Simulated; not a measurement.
# The cluster C₁₃H₃₀Si₁₃: one molecule under many settings, part 2 of 2

Gaussian basis; the settings change from run to run. Earlier steps stand in the parts before.

**4. CAM-B3LYP/def2-SVP**

Set apart from the defaults: atoms shaken by 0.08 Å, density fitting with def2-universal-jkfit, D4 dispersion, the search for lower states set to off.

Contents of in.yaml:

```yaml
crystal:
  periodic: [false, false, false]
  atoms:
    - {symbol: Si, position_ang: [-2.064422, -2.096130, -0.637996]}
    - {symbol: Si, position_ang: [-1.719166, 0.530080, -3.323452]}
    - {symbol: Si, position_ang: [-4.650339, 0.702396, -0.741179]}
    - {symbol: Si, position_ang: [-2.188688, 0.831192, 2.124180]}
    - {symbol: Si, position_ang: [-1.844552, 3.268998, -0.325064]}
    - {symbol: C, position_ang: [0.880693, -1.450215, -2.222747]}
    - {symbol: C, position_ang: [0.920264, -3.509799, -0.105186]}
    - {symbol: C, position_ang: [0.566090, -1.560639, 1.616420]}
    - {symbol: C, position_ang: [2.387548, -1.398431, -0.569533]}
    - {symbol: C, position_ang: [0.449321, 0.337114, -0.522169]}
    - {symbol: C, position_ang: [0.819513, 2.265892, 1.520387]}
    - {symbol: C, position_ang: [2.233090, 0.408892, 1.443176]}
    - {symbol: C, position_ang: [1.007565, 0.121587, 3.472245]}
    - {symbol: Si, position_ang: [-3.348864, -0.735930, -1.893457]}
    - {symbol: Si, position_ang: [-0.308548, -2.980671, -1.556791]}
    - {symbol: Si, position_ang: [-0.085239, -1.053499, -3.902490]}
    - {symbol: Si, position_ang: [-0.628199, -0.476587, 0.643768]}
    - {symbol: Si, position_ang: [-0.350848, 1.685692, -1.707996]}
    - {symbol: Si, position_ang: [-3.449688, 1.993738, 0.725198]}
    - {symbol: Si, position_ang: [-0.072297, 1.606507, 2.997271]}
    - {symbol: Si, position_ang: [-0.078408, 3.987553, 0.899821]}
    - {symbol: C, position_ang: [1.394903, -0.534561, -1.364641]}
    - {symbol: C, position_ang: [1.594806, -2.308784, 0.448847]}
    - {symbol: C, position_ang: [1.727199, -0.623325, 2.335657]}
    - {symbol: C, position_ang: [3.233171, -0.362169, 0.374775]}
    - {symbol: C, position_ang: [1.420837, 1.267879, 0.548331]}
    - {symbol: H, position_ang: [-2.769904, -2.972892, 0.173968]}
    - {symbol: H, position_ang: [-2.573136, 1.535993, -4.169624]}
    - {symbol: H, position_ang: [-5.746833, -0.192511, 0.132257]}
    - {symbol: H, position_ang: [-5.575186, 1.398409, -1.592236]}
    - {symbol: H, position_ang: [-2.803420, -0.332185, 3.006181]}
    - {symbol: H, position_ang: [-2.357365, 4.180448, -1.486668]}
    - {symbol: H, position_ang: [1.568601, -1.938362, -2.815731]}
    - {symbol: H, position_ang: [0.382893, -4.029654, 0.713745]}
    - {symbol: H, position_ang: [1.785382, -4.125250, -0.561778]}
    - {symbol: H, position_ang: [0.415753, -2.144658, 2.408373]}
    - {symbol: H, position_ang: [2.989129, -2.019728, -1.009674]}
    - {symbol: H, position_ang: [1.731799, 2.896761, 1.990084]}
    - {symbol: H, position_ang: [2.958798, 1.186040, 1.967253]}
    - {symbol: H, position_ang: [0.407860, -0.604488, 4.231084]}
    - {symbol: H, position_ang: [1.861675, 0.482061, 4.063267]}
    - {symbol: H, position_ang: [-4.362489, -1.587055, -2.856285]}
    - {symbol: H, position_ang: [-0.303429, -3.987975, -2.596315]}
    - {symbol: H, position_ang: [-0.308103, -2.002649, -4.800140]}
    - {symbol: H, position_ang: [0.763725, 0.082236, -4.531103]}
    - {symbol: H, position_ang: [0.495632, 2.488690, -2.392111]}
    - {symbol: H, position_ang: [-4.228573, 2.924989, 1.656523]}
    - {symbol: H, position_ang: [-0.123876, 2.629887, 4.073661]}
    - {symbol: H, position_ang: [-0.374839, 4.841055, 2.020498]}
    - {symbol: H, position_ang: [0.822714, 4.630382, -0.089830]}
    - {symbol: H, position_ang: [2.039992, 0.220774, -1.923048]}
    - {symbol: H, position_ang: [2.475902, -2.798024, 1.146831]}
    - {symbol: H, position_ang: [2.389396, -1.214475, 2.892174]}
    - {symbol: H, position_ang: [3.920475, -1.061183, 1.059929]}
    - {symbol: H, position_ang: [3.650246, 0.258685, -0.267898]}
    - {symbol: H, position_ang: [2.145076, 1.859350, -0.290724]}
basis:
  gaussian: {orbitals: def2-SVP, fitting: {mean_field: def2-universal-jkfit}}
hamiltonian: {xc: {name: CAM-B3LYP}, dispersion: d4}
scf: {lower_state_search: off}
output: {forces: true}
```

Launch:

```bash
dft run in.yaml --threads 2 --pin off --events-out ev --progress --plain --max-ram 32768MiB --backend cuda --devices 0, --max-vram 18GiB
```

Standard output, shortened:

```text
Functional definition: CAM-B3LYP
  name "CAM-B3LYP"
  cite "Yanai, Tew & Handy, Chem. Phys. Lett. 393, 51 (2004) doi:10.1016/j.cplett.2004.06.011"
  cite "Iikura, Tsuneda, Yanai & Hirao, J. Chem. Phys. 115, 3540 (2001) doi:10.1063/1.1383587"
  cite "Becke, Phys. Rev. A 38, 3098 (1988) doi:10.1103/PhysRevA.38.3098"
  cite "Lee, Yang & Parr, Phys. Rev. B 37, 785 (1988) doi:10.1103/PhysRevB.37.785"
  cite "Vosko, Wilk & Nusair, Can. J. Phys. 58, 1200 (1980) doi:10.1139/p80-159"
[...]
  # Exact exchange under (alpha + beta erf(omega r))/r, Becke's under what is left of 1/r.
[...]
3179 factors; integrals over basis functions are off by at most 3.8e-1 eV
3179 factors; integrals over basis functions are off by at most 4.7e-7 eV
[...]
Atom 48 at    -0.374839     4.841055     2.020498 Å, force     0.015294     0.555597     0.849065 eV/Å
Atom 49 at     0.822714     4.630382    -0.089830 Å, force     0.163075     0.203235     0.085432 eV/Å
Atom 50 at     2.039992     0.220774    -1.923048 Å, force    -0.423632    -0.509745     0.216776 eV/Å
Atom 51 at     2.475902    -2.798024     1.146831 Å, force    -1.872592     1.319224    -1.332254 eV/Å
Atom 52 at     2.389396    -1.214475     2.892174 Å, force     1.842810    -1.287478    -0.064647 eV/Å
Atom 53 at     3.920475    -1.061183     1.059929 Å, force    -0.734029     1.788519    -1.759160 eV/Å
Atom 54 at     3.650246     0.258685    -0.267898 Å, force     2.874314     3.421891    -2.773569 eV/Å
Atom 55 at     2.145076     1.859350    -0.290724 Å, force    -1.571435    -1.430498     2.472500 eV/Å
Dipole moment:     0.678094    -0.086448     0.254058 e Å
Checks for a lower state left out: stability, starts, cluster_reference, orbital_swaps, neighbouring_geometries, increment
```

It took 9.5 s on 1 × H100 (card shared with other runs) with 2 threads of AMD EPYC 7R13, shared host; peak host memory 2 GiB.

Largest force 10.949 eV/Å, dipole 3.50 D.

**5. r2SCAN50/STO-3G**

Options: charge -1, multiplicity 2, atoms shaken by 0.08 Å.

Contents of in.yaml:

```yaml
crystal:
  periodic: [false, false, false]
  atoms:
    - {symbol: Si, position_ang: [-2.033687, -2.041796, -0.522172]}
    - {symbol: Si, position_ang: [-1.753389, 0.517939, -3.112797]}
    - {symbol: Si, position_ang: [-4.711918, 0.745553, -0.479266]}
    - {symbol: Si, position_ang: [-1.971003, 0.546239, 2.068645]}
    - {symbol: Si, position_ang: [-1.933062, 3.159520, -0.590971]}
    - {symbol: C, position_ang: [0.760057, -1.384606, -2.401228]}
    - {symbol: C, position_ang: [0.860555, -3.409210, -0.086354]}
    - {symbol: C, position_ang: [0.754761, -1.714694, 1.401173]}
    - {symbol: C, position_ang: [2.326343, -1.410196, -0.367661]}
    - {symbol: C, position_ang: [0.415701, 0.566340, -0.413883]}
    - {symbol: C, position_ang: [0.858393, 2.303762, 1.453229]}
    - {symbol: C, position_ang: [2.281892, 0.488431, 1.368589]}
    - {symbol: C, position_ang: [0.955231, 0.085066, 3.491125]}
    - {symbol: Si, position_ang: [-3.388497, -0.785758, -2.021895]}
    - {symbol: Si, position_ang: [-0.112851, -3.077569, -1.499521]}
    - {symbol: Si, position_ang: [-0.059745, -0.821314, -3.898116]}
    - {symbol: Si, position_ang: [-0.733389, -0.650710, 0.753858]}
    - {symbol: Si, position_ang: [-0.430120, 1.633530, -1.458977]}
    - {symbol: Si, position_ang: [-3.366301, 1.963676, 0.737854]}
    - {symbol: Si, position_ang: [-0.063071, 1.590387, 2.997657]}
    - {symbol: Si, position_ang: [-0.099911, 3.889176, 0.813407]}
    - {symbol: C, position_ang: [1.397106, -0.391418, -1.290462]}
    - {symbol: C, position_ang: [1.594213, -2.293135, 0.621101]}
    - {symbol: C, position_ang: [1.636505, -0.502124, 2.428993]}
    - {symbol: C, position_ang: [3.219841, -0.446780, 0.314545]}
    - {symbol: C, position_ang: [1.453786, 1.292108, 0.412576]}
    - {symbol: H, position_ang: [-2.842849, -3.233154, 0.256647]}
    - {symbol: H, position_ang: [-2.518452, 1.302353, -4.286686]}
    - {symbol: H, position_ang: [-5.714131, -0.140600, 0.105443]}
    - {symbol: H, position_ang: [-5.727161, 1.531168, -1.456889]}
    - {symbol: H, position_ang: [-2.694028, -0.373718, 3.085147]}
    - {symbol: H, position_ang: [-2.494739, 4.253629, -1.516607]}
    - {symbol: H, position_ang: [1.553970, -1.833462, -2.796643]}
    - {symbol: H, position_ang: [0.394897, -4.185209, 0.519097]}
    - {symbol: H, position_ang: [1.904575, -4.128648, -0.532217]}
    - {symbol: H, position_ang: [0.377059, -2.269847, 2.353060]}
    - {symbol: H, position_ang: [2.955848, -1.984205, -1.133938]}
    - {symbol: H, position_ang: [1.660609, 2.812505, 1.895209]}
    - {symbol: H, position_ang: [2.940070, 1.038917, 1.917350]}
    - {symbol: H, position_ang: [0.583396, -0.606709, 4.088579]}
    - {symbol: H, position_ang: [1.630455, 0.536190, 4.130715]}
    - {symbol: H, position_ang: [-4.240004, -1.510199, -2.817704]}
    - {symbol: H, position_ang: [-0.128380, -4.059098, -2.651307]}
    - {symbol: H, position_ang: [-0.302386, -1.920927, -4.735737]}
    - {symbol: H, position_ang: [1.017695, 0.235403, -4.843353]}
    - {symbol: H, position_ang: [0.391660, 2.474934, -2.391694]}
    - {symbol: H, position_ang: [-4.351670, 2.990038, 1.630388]}
    - {symbol: H, position_ang: [-0.339093, 2.576936, 4.088376]}
    - {symbol: H, position_ang: [-0.328434, 4.864295, 2.106185]}
    - {symbol: H, position_ang: [0.934567, 4.656748, -0.132818]}
    - {symbol: H, position_ang: [2.206450, 0.137879, -1.801072]}
    - {symbol: H, position_ang: [2.285448, -2.746220, 1.257795]}
    - {symbol: H, position_ang: [2.489510, -1.110729, 2.640502]}
    - {symbol: H, position_ang: [3.814554, -0.860594, 1.074123]}
    - {symbol: H, position_ang: [3.855154, 0.324749, -0.389873]}
    - {symbol: H, position_ang: [2.161456, 1.933550, -0.122899]}
basis:
  gaussian: {orbitals: STO-3G}
total_charge: -1
magnetization: {spin_polarized: true, initial_magnetization: 1}
hamiltonian: {xc: {name: r2SCAN50}}
output: {forces: true}
```

Launched as before.

Standard output, shortened:

```text
Functional definition: r2SCAN50
  name "r2SCAN50"
  cite "Bursch, Neugebauer, Ehlert & Grimme, J. Chem. Phys. 156, 134105 (2022) doi:10.1063/5.0086040"
  cite "Furness, Kaplan, Ning, Perdew & Sun, J. Phys. Chem. Lett. 11, 8208 (2020) doi:10.1021/acs.jpclett.0c02405"
  cite "Furness, Kaplan, Ning, Perdew & Sun, J. Phys. Chem. Lett. 11, 9248 (2020) doi:10.1021/acs.jpclett.0c03077"
  parent r2scan
[...]
2703 factors; integrals over basis functions are off by at most 4.4e-5 eV
[...]
mean field -115009.62566333 eV, -4226.5257868030 hartree, gradient 1.3e-5 eV, S^2 0.755853; 4 other end points of the search recorded, 0 dependent functions left out
[...]
reference -115009.62567389 eV, -4226.5257871913 hartree; 146, 145 occupied and 66, 67 virtual orbitals, 2703 factors
Total energy: -115009.62567389 eV, -4226.5257871913 hartree
[...]
Atom 46 at    -4.351670     2.990038     1.630388 Å, force     1.354620    -1.288882    -2.033779 eV/Å
Atom 47 at    -0.339093     2.576936     4.088376 Å, force     0.970284    -0.910276    -0.997746 eV/Å
Atom 48 at    -0.328434     4.864295     2.106185 Å, force     0.526905    -2.188199    -2.904229 eV/Å
Atom 49 at     0.934567     4.656748    -0.132818 Å, force    -2.000494    -1.402801     2.036840 eV/Å
Atom 50 at     2.206450     0.137879    -1.801072 Å, force    -0.567377     0.877917    -0.070146 eV/Å
Atom 51 at     2.285448    -2.746220     1.257795 Å, force     2.562998    -1.372852     0.727060 eV/Å
Atom 52 at     2.489510    -1.110729     2.640502 Å, force     0.703295    -0.557482     1.376268 eV/Å
Atom 53 at     3.814554    -0.860594     1.074123 Å, force     2.168893    -1.504678     0.349899 eV/Å
Atom 54 at     3.855154     0.324749    -0.389873 Å, force    -2.232740    -3.056194     2.315236 eV/Å
Atom 55 at     2.161456     1.933550    -0.122899 Å, force    -0.197584    -0.568069    -0.912010 eV/Å
Dipole moment:     0.980366    -0.725514    -0.024181 e Å
```

Wall time 16 s (1 × H100 (card shared with other runs) with 2 threads of AMD EPYC 7R13, shared host); peak host memory 2.2 GiB.

Largest force 22.018 eV/Å, ⟨S²⟩ 0.756.

**6. The runs in one table**

| level | charge | multiplicity | geometry | functions | energy (eV) | time |
| --- | --- | --- | --- | --- | --- | --- |
| B97M-V/STO-3G | 0 | 1 | relaxed | 212 | -115033.745 | 12 s |
| B3LYP5/cc-pVDZ | 0 | 1 | relaxed | 566 | -116358.596 | 4.7 s |
| CAM-B3LYP/def2-SVP | 0 | 1 | shaken | 566 | -116327.672 | 9.5 s |
| r2SCAN50/STO-3G | -1 | 2 | shaken | 212 | -115009.626 | 16 s |

**7. Outcome**

This closing draws on all 2 parts.

| quantity | value |
| --- | --- |
| runs | 4 |
| quickest | B3LYP5/cc-pVDZ, 4.7 s |
| slowest | r2SCAN50/STO-3G, 16 s |
| spread of total energies, same state and geometry | 1324.9 eV |

What this shows: Run time spans a factor of 3, from B3LYP5/cc-pVDZ to r2SCAN50/STO-3G. The jobs differ in tasks and options as well as level. Total energies at one charge and spin differ by 1325 eV between levels, so only differences within one level mean anything. At the r2SCAN-D4/def2-SVP geometry and in the same state, runs without warnings or point charges leave forces up to 1.67 eV/Å (B97M-V/STO-3G), against 10.9 eV/Å where the atoms were moved.
